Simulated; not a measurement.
**Cu(PH3)(SMe) (CH₆CuPS): a spread of methods and bases**

Aim: run Cu(PH3)(SMe) (CH₆CuPS) under a spread of inputs, and see what each costs and gives.

Program: an electronic-structure code, Gaussian basis. Level of theory: the settings change from run to run. These are calculated values, not measurements.

### 1 The molecule

An earlier PBE0-D4/def2-SVP relaxation fixed the geometry.

10 atoms, charge 0, spin multiplicity 1.

Atoms are counted from 1 here; the program's logs count them from 0.

Bond lengths: Cu1–P2 2.192 Å, Cu1–S6 2.150 Å, P2–H3 1.420 Å, P2–H4 1.419 Å, P2–H5 1.420 Å, S6–C7 1.828 Å, C7–H8 1.101 Å, C7–H9 1.101 Å, C7–H10 1.101 Å. Angles: P2–Cu1–S6 177.9°, Cu1–P2–H3 120.1°, Cu1–P2–H4 118.7°, Cu1–P2–H5 120.1°, H3–P2–H4 97.7°, H3–P2–H5 97.5°, H4–P2–H5 97.7°, Cu1–S6–C7 102.2°, S6–C7–H8 112.5°, S6–C7–H9 107.8°, S6–C7–H10 112.4°, H8–C7–H9 107.6°, H8–C7–H10 108.7°, H9–C7–H10 107.6°.

### 2 B97/aug-cc-pVDZ

Input file in.yaml:

```yaml
crystal:
  periodic: [false, false, false]
  atoms:
    - {symbol: Cu, position_ang: [0.314489, -0.714703, 0.191667]}
    - {symbol: P, position_ang: [0.321970, -0.751620, 2.383752]}
    - {symbol: H, position_ang: [1.030207, 0.241487, 3.110979]}
    - {symbol: H, position_ang: [0.855540, -1.888500, 3.044944]}
    - {symbol: H, position_ang: [-0.900932, -0.670785, 3.101229]}
    - {symbol: S, position_ang: [0.335551, -0.753046, -1.957848]}
    - {symbol: C, position_ang: [-0.376474, 0.876390, -2.381379]}
    - {symbol: H, position_ang: [-1.402505, 0.998350, -2.002442]}
    - {symbol: H, position_ang: [-0.415432, 0.950608, -3.478684]}
    - {symbol: H, position_ang: [0.237586, 1.711807, -2.012228]}
basis:
  gaussian: {orbitals: aug-cc-pVDZ}
hamiltonian: {xc: {name: B97}}
scf: {omitted_lower_state_checks: [starts]}
```

The run is started by

```sh
dft run in.yaml --threads 4 --pin off --events-out ev --progress --plain --max-ram 3916MiB
```

The program printed:

```text
Functional definition: B97
  name "B97"
  cite "Becke, J. Chem. Phys. 107, 8554 (1997) doi:10.1063/1.475007"
  parameter cx = 0.1943
  parameter cx0 = 0.8094
  parameter cx1 = 0.5073
  parameter cx2 = 0.7481
  parameter css0 = 0.1737
  parameter css1 = 2.3487
  parameter css2 = -2.4868
  parameter cos0 = 0.9454
  parameter cos1 = 0.7471
  parameter cos2 = -4.5961
  exchange = spin_sum(e_x_unif_s*poly(b97_u_x, cx0, cx1, cx2)) + cx*exact_x
  correlation = spin_sum(e_c_pw_same_spin*poly(b97_u_same, css0, css1, css2))
      + integral(e_c_pw_opposite_spin*poly(b97_u_opposite, cos0, cos1, cos2))
these checks for a lower state are left out or cut short: starts
1964 factors; their error is unknown
mean field evaluation 1: about -65888.4670 eV, gradient 7.0e1 eV
mean field evaluation 2: about -65440.9243 eV, gradient 6.0e2 eV
mean field evaluation 4: about -65895.2955 eV, gradient 3.5e1 eV
mean field evaluation 8: about -65896.7973 eV, gradient 2.9e-1 eV
mean field evaluation 16: about -65897.0419 eV, gradient 1.6e-4 eV
mean field -65897.04192885 eV, -2421.6716242660 hartree, gradient 5.6e-5 eV, S^2 0.000000; 0 other end points of the search recorded, 0 dependent functions left out
reference -65897.04199107 eV, -2421.6716265526 hartree; 36, 36 occupied and 154, 154 virtual orbitals, 1964 factors
Total energy: -65897.04199107 eV, -2421.6716265526 hartree
Checks for a lower state left out: starts
```

It took 7.5 s on 4 threads of Arm Neoverse V2, shared host; peak memory 0.65 GiB.

### 3 SVWN5/def2-mTZVPP

Changes to in.yaml since step 2:

```diff
@@ -14,4 +14,5 @@
 basis:
-  gaussian: {orbitals: aug-cc-pVDZ}
-hamiltonian: {xc: {name: B97}}
+  gaussian: {orbitals: def2-mTZVPP}
+hamiltonian: {xc: {name: SVWN5}}
 scf: {omitted_lower_state_checks: [starts]}
+output: {forces: true}
```

Launched as before.

The program printed:

```text
Functional definition: SVWN5
  name "SVWN5"
  cite "Dirac, Proc. Camb. Phil. Soc. 26, 376 (1930) doi:10.1017/S0305004100016108"
  cite "Slater, Phys. Rev. 81, 385 (1951) doi:10.1103/PhysRev.81.385"
  cite "Vosko, Wilk & Nusair, Can. J. Phys. 58, 1200 (1980) doi:10.1139/p80-159"
  exchange = slater_x
  correlation = vwn5_c
these checks for a lower state are left out or cut short: starts
1406 factors; their error is unknown
mean field evaluation 1: about -65736.3455 eV, gradient 6.3e1 eV
mean field evaluation 2: about -65538.0786 eV, gradient 4.2e2 eV
mean field evaluation 4: about -65743.6730 eV, gradient 3.0e1 eV
mean field evaluation 8: about -65744.7616 eV, gradient 6.9e-1 eV
mean field evaluation 16: about -65744.7127 eV, gradient 3.1e-4 eV
mean field -65744.71273691 eV, -2416.0736297144 hartree, gradient 3.8e-5 eV, S^2 0.000000; 0 other end points of the search recorded, 0 dependent functions left out
the calculation of the forces begins
reference -65744.71278286 eV, -2416.0736314032 hartree; 36, 36 occupied and 100, 100 virtual orbitals, 1406 factors
Total energy: -65744.71278286 eV, -2416.0736314032 hartree
Atom 0 at     0.314489    -0.714703     0.191667 Å, force     0.006977    -0.017661    -0.083921 eV/Å
Atom 1 at     0.321970    -0.751620     2.383752 Å, force    -0.000926     0.008376    -0.749651 eV/Å
Atom 2 at     1.030207     0.241487     3.110979 Å, force     0.060000     0.085667     0.069421 eV/Å
Atom 3 at     0.855540    -1.888500     3.044944 Å, force     0.044302    -0.094346     0.053553 eV/Å
Atom 4 at    -0.900932    -0.670785     3.101229 Å, force    -0.105063     0.007884     0.071008 eV/Å
Atom 5 at     0.335551    -0.753046    -1.957848 Å, force    -0.020335     0.043598     0.635175 eV/Å
Atom 6 at    -0.376474     0.876390    -2.381379 Å, force    -0.053430     0.124404     0.011181 eV/Å
Atom 7 at    -1.402505     0.998350    -2.002442 Å, force     0.009878    -0.059865     0.016256 eV/Å
Atom 8 at    -0.415432     0.950608    -3.478684 Å, force     0.021973    -0.050390    -0.039411 eV/Å
Atom 9 at     0.237586     1.711807    -2.012228 Å, force     0.036624    -0.047667     0.016388 eV/Å
Dipole moment:    -0.093716     0.205164     1.293678 e Å
Checks for a lower state left out: starts
```

Run time: 0.85 s. Hardware: 4 threads of Arm Neoverse V2, shared host.

Largest force 0.750 eV/Å, dipole 6.31 D.

### 4 PBE0/def2-TZVP

This run has the search for lower states set to off.

Changes to in.yaml since step 3:

```diff
@@ -14,5 +14,5 @@
 basis:
-  gaussian: {orbitals: def2-mTZVPP}
-hamiltonian: {xc: {name: SVWN5}}
-scf: {omitted_lower_state_checks: [starts]}
+  gaussian: {orbitals: def2-TZVP}
+hamiltonian: {xc: {name: PBE0}}
+scf: {lower_state_search: off}
 output: {forces: true}
```

Launched as before.

The program printed:

```text
Functional definition: PBE0
  name "PBE0"
  cite "Adamo & Barone, J. Chem. Phys. 110, 6158 (1999) doi:10.1063/1.478522"
  cite "Perdew, Burke & Ernzerhof, Phys. Rev. Lett. 77, 3865 (1996) doi:10.1103/PhysRevLett.77.3865"
  parent pbe
  parameter a = 0.25
  parameter kappa = 0.804
  parameter beta = 0.06672455060314922
  exchange = (1 - a)*pbe_x(kappa = kappa, mu = beta*pi^2/3) + a*exact_x
  correlation = pbe_c(beta = beta)
these checks for a lower state are left out or cut short: stability, starts, cluster_reference, orbital_swaps, neighbouring_geometries, increment
1539 factors; their error is unknown
mean field evaluation 1: about -65879.9714 eV, gradient 6.5e1 eV
mean field evaluation 2: about -65707.9485 eV, gradient 4.3e2 eV
mean field evaluation 4: about -65886.0863 eV, gradient 2.4e1 eV
mean field evaluation 8: about -65886.7413 eV, gradient 2.6e-1 eV
mean field evaluation 16: about -65886.8042 eV, gradient 1.6e-3 eV
mean field -65886.80416831 eV, -2421.2953935054 hartree, gradient 2.5e-6 eV, S^2 0.000000; 0 other end points of the search recorded, 0 dependent functions left out
the calculation of the forces begins
reference -65886.80420813 eV, -2421.2953949688 hartree; 36, 36 occupied and 150, 150 virtual orbitals, 1539 factors
Total energy: -65886.80420813 eV, -2421.2953949688 hartree
Atom 0 at     0.314489    -0.714703     0.191667 Å, force     0.019499    -0.045311    -0.043837 eV/Å
Atom 1 at     0.321970    -0.751620     2.383752 Å, force    -0.003306     0.001862     0.254617 eV/Å
Atom 2 at     1.030207     0.241487     3.110979 Å, force    -0.091186    -0.133132    -0.107872 eV/Å
Atom 3 at     0.855540    -1.888500     3.044944 Å, force    -0.068389     0.146559    -0.097372 eV/Å
Atom 4 at    -0.900932    -0.670785     3.101229 Å, force     0.162091    -0.013335    -0.105360 eV/Å
Atom 5 at     0.335551    -0.753046    -1.957848 Å, force    -0.073772     0.168592     0.131140 eV/Å
Atom 6 at    -0.376474     0.876390    -2.381379 Å, force    -0.123471     0.284100    -0.132347 eV/Å
Atom 7 at    -1.402505     0.998350    -2.002442 Å, force     0.304975    -0.080664    -0.093388 eV/Å
Atom 8 at    -0.415432     0.950608    -3.478684 Å, force     0.023953    -0.050290     0.284811 eV/Å
Atom 9 at     0.237586     1.711807    -2.012228 Å, force    -0.150393    -0.278383    -0.090392 eV/Å
Dipole moment:    -0.084221     0.183052     1.406975 e Å
Checks for a lower state left out: stability, starts, cluster_reference, orbital_swaps, neighbouring_geometries, increment
```

Run time: 2.5 s. Hardware: 4 threads of Arm Neoverse V2, shared host; peak memory 0.56 GiB.

Largest force 0.337 eV/Å, dipole 6.83 D.

### 5 All runs side by side

| level | charge | multiplicity | geometry | functions | energy (eV) | time |
| --- | --- | --- | --- | --- | --- | --- |
| B97/aug-cc-pVDZ | 0 | 1 | relaxed | 190 | -65897.042 | 7.5 s |
| SVWN5/def2-mTZVPP | 0 | 1 | relaxed | 136 | -65744.713 | 0.85 s |
| PBE0/def2-TZVP | 0 | 1 | relaxed | 186 | -65886.804 | 2.5 s |

### 6 Results

| quantity | value |
| --- | --- |
| runs | 3 |
| quickest | SVWN5/def2-mTZVPP, 0.85 s |
| slowest | B97/aug-cc-pVDZ, 7.5 s |
| spread of total energies, same state and geometry | 152.3 eV |
| dipole, same state and geometry | 6.31 to 6.83 D |

In words: Run time spans a factor of 9, from SVWN5/def2-mTZVPP to B97/aug-cc-pVDZ. The jobs differ in tasks and options as well as level. Total energies at one charge and spin differ by 152 eV between levels, so only differences within one level mean anything. At the PBE0-D4/def2-SVP geometry and in the same state, runs without warnings or point charges leave forces up to 0.75 eV/Å (SVWN5/def2-mTZVPP).
